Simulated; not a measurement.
# WS2: interstitial F

What does interstitial F do to the electrons of WS2 (P-6m2 host)? The defect is relaxed in a supercell and its densities are compared with the perfect crystal's.

Program: an electronic-structure code. Level of theory: DFT PBE, scalar-relativistic, plane waves, PAW. These are calculated values, not measurements.

## (1) The structure to begin with

The structure is hexagonal, space group P-6m2 (No. 187). The conventional cell has a = 3.184 Å, b = 3.184 Å, c = 16.951 Å, α = 90.00°, β = 90.00°, γ = 120.00°. W (site symmetry -6m2) has 6 S at 2.41 Å in its first shell of neighbours. S (site symmetry 3m) is surrounded by 3 W at 2.41 Å.

As a file:

```
W S
1.0
     6.36703   11.02802    0.00000
    12.73407    0.00000    0.00000
     1.59176    2.75701  -16.95058
W S
16 32
Direct
  0.66667 0.41667 0.00000
  0.91667 0.41667 0.00000
  0.91667 0.16667 0.00000
  0.16667 0.91667 0.00000
  0.41667 0.91667 0.00000
  0.66667 0.91667 0.00000
  0.91667 0.91667 0.00000
  0.41667 0.66667 0.00000
  0.66667 0.66667 0.00000
  0.91667 0.66667 0.00000
  0.16667 0.41667 0.00000
  0.41667 0.41667 0.00000
  0.16667 0.16667 0.00000
  0.41667 0.16667 0.00000
  0.66667 0.16667 0.00000
  0.16667 0.66667 0.00000
  0.81033 0.58333 0.09200
  0.06033 0.58333 0.09200
  0.06033 0.33333 0.09200
  0.31033 0.08333 0.09200
  0.56033 0.08333 0.09200
  0.81033 0.08333 0.09200
  0.06033 0.08333 0.09200
  0.56033 0.83333 0.09200
  0.81033 0.83333 0.09200
  0.06033 0.83333 0.09200
  0.31033 0.58333 0.09200
  0.56033 0.58333 0.09200
  0.31033 0.33333 0.09200
  0.56033 0.33333 0.09200
  0.81033 0.33333 0.09200
  0.31033 0.83333 0.09200
  0.60633 0.58333 0.90800
  0.85633 0.58333 0.90800
  0.85633 0.33333 0.90800
  0.10633 0.08333 0.90800
  0.35633 0.08333 0.90800
  0.60633 0.08333 0.90800
  0.85633 0.08333 0.90800
  0.35633 0.83333 0.90800
  0.60633 0.83333 0.90800
  0.85633 0.83333 0.90800
  0.10633 0.58333 0.90800
  0.35633 0.58333 0.90800
  0.10633 0.33333 0.90800
  0.35633 0.33333 0.90800
  0.60633 0.33333 0.90800
  0.10633 0.83333 0.90800
```

The runs take a perfect supercell of 48 atoms; the defect goes to fractional position (0.083, 0.083, 0.000).

## (2) The perfect supercell

The input, input.yaml:

```yaml
crystal:
  lattice:
    - [6.367032, 11.028024, 0.0]
    - [12.734065, 0.0, 0.0]
    - [1.591758, 2.757006, -16.950578]
  atoms:
    - { symbol: W, position: [0.666667, 0.416666, 0.0] }
    - { symbol: W, position: [0.916667, 0.416666, 0.0] }
    - { symbol: W, position: [0.916667, 0.166666, 0.0] }
    - { symbol: W, position: [0.166667, 0.916666, 0.0] }
    - { symbol: W, position: [0.416667, 0.916666, 0.0] }
    - { symbol: W, position: [0.666667, 0.916666, 0.0] }
    - { symbol: W, position: [0.916667, 0.916666, 0.0] }
    - { symbol: W, position: [0.416667, 0.666666, 0.0] }
    - { symbol: W, position: [0.666667, 0.666666, 0.0] }
    - { symbol: W, position: [0.916667, 0.666666, 0.0] }
    - { symbol: W, position: [0.166667, 0.416666, 0.0] }
    - { symbol: W, position: [0.416667, 0.416666, 0.0] }
    - { symbol: W, position: [0.166667, 0.166666, 0.0] }
    - { symbol: W, position: [0.416667, 0.166666, 0.0] }
    - { symbol: W, position: [0.666667, 0.166666, 0.0] }
    - { symbol: W, position: [0.166667, 0.666666, 0.0] }
    - { symbol: S, position: [0.810333, 0.583334, 0.092] }
    - { symbol: S, position: [0.060333, 0.583334, 0.092] }
    - { symbol: S, position: [0.060333, 0.333334, 0.092] }
    - { symbol: S, position: [0.310333, 0.083334, 0.092] }
    - { symbol: S, position: [0.560333, 0.083334, 0.092] }
    - { symbol: S, position: [0.810333, 0.083334, 0.092] }
    - { symbol: S, position: [0.060333, 0.083334, 0.092] }
    - { symbol: S, position: [0.560333, 0.833334, 0.092] }
    - { symbol: S, position: [0.810333, 0.833334, 0.092] }
    - { symbol: S, position: [0.060333, 0.833334, 0.092] }
    - { symbol: S, position: [0.310333, 0.583334, 0.092] }
    - { symbol: S, position: [0.560333, 0.583334, 0.092] }
    - { symbol: S, position: [0.310333, 0.333334, 0.092] }
    - { symbol: S, position: [0.560333, 0.333334, 0.092] }
    - { symbol: S, position: [0.810333, 0.333334, 0.092] }
    - { symbol: S, position: [0.310333, 0.833334, 0.092] }
    - { symbol: S, position: [0.606333, 0.583334, 0.908] }
    - { symbol: S, position: [0.856333, 0.583334, 0.908] }
    - { symbol: S, position: [0.856333, 0.333334, 0.908] }
    - { symbol: S, position: [0.106333, 0.083334, 0.908] }
    - { symbol: S, position: [0.356333, 0.083334, 0.908] }
    - { symbol: S, position: [0.606333, 0.083334, 0.908] }
    - { symbol: S, position: [0.856333, 0.083334, 0.908] }
    - { symbol: S, position: [0.356333, 0.833334, 0.908] }
    - { symbol: S, position: [0.606333, 0.833334, 0.908] }
    - { symbol: S, position: [0.856333, 0.833334, 0.908] }
    - { symbol: S, position: [0.106333, 0.583334, 0.908] }
    - { symbol: S, position: [0.356333, 0.583334, 0.908] }
    - { symbol: S, position: [0.106333, 0.333334, 0.908] }
    - { symbol: S, position: [0.356333, 0.333334, 0.908] }
    - { symbol: S, position: [0.606333, 0.333334, 0.908] }
    - { symbol: S, position: [0.106333, 0.833334, 0.908] }
basis:
  ecutwfc: 420
  fft_grid_basis: typed
kpoints:
  mp_grid: { grid: [1, 1, 1] }
hamiltonian:
  xc: pbe
  pseudopotentials: { kind: paw }
scf:
  occupations: { method: gaussian, width: 0.05 }
output:
  forces: true
  stress: false
  eigenvalues: true
  bader: false
  write_density: true
  volumetric_format: npy
```

Launch:

```console
$ dft run input.yaml --threads 4 --pin off --max-ram 10240MiB --backend cpu --events-out ev --progress --plain --runs-dir out
```

Standard output, shortened:

```text
Warning: RAYON_NUM_THREADS=4 ignored (pool sized by the plan → 4); use --threads N
[...]
Pseudopotentials: kind: paw
Pseudopotential: W, paw, valence charge 14, recommended cutoff 420 eV (normal), W.paw
Pseudopotential: S, paw, valence charge 6, recommended cutoff 420 eV (normal), S.paw
Functional definition: PBE
[...]
Crystal: 48 atoms, lattice volume = 2380.396 Å³
Basis set: ecut = 420 eV, 46563 PW (Γ), exchange–correlation on 180×180×240 points (8 copies of the dense FFT grid, shifted against one another)
Bands: 256, of which v1, the nominal top of the filled ones, is band 208 counted from 1 (207 counted from 0)
Symmetry: 32 space group operations
Space group: P-6m2 (ITA 187), of the structure as read, at distance tolerance 1.3e-4 Å
[...]
SCF iter   8: F=-195063.815125 eV  HF=-195063.815125 eV  |F-HF|=1.75e-10  |Δ(HF+E_count)|=   2.96e-8  Δρ=2.09e-7  dr2=6.08e-10  ethr=2.40e-11  ⟨swp⟩=14.0  Hψ=1208  notcnv=0
[...]
SCF converged after 8 iterations
Free energy (F): -195063.815125 eV
[...]
E sigma→0 (E₀):  -195063.815125 eV
Fermi energy:    1.482274 eV
[...]
--- Forces (eV/Å), atoms counted from 1 ---
  atom   1  W      0.00027876    -0.00016094     0.00000000
  atom   2  W      0.00027876    -0.00016094     0.00000000
  atom   3  W      0.00027876    -0.00016094     0.00000000
  atom   4  W      0.00027876    -0.00016094     0.00000000
  atom   5  W      0.00027876    -0.00016094     0.00000000
  atom   6  W      0.00027876    -0.00016094     0.00000000
  atom   7  W      0.00027876    -0.00016094     0.00000000
  atom   8  W      0.00027876    -0.00016094     0.00000000
[...]
--- Band table (eV) ---
[...]
```

Wall time 13 s (4 threads of Arm Neoverse V1, shared host); peak memory 2.2 GiB.

(Part 1 of 3 ends here.)
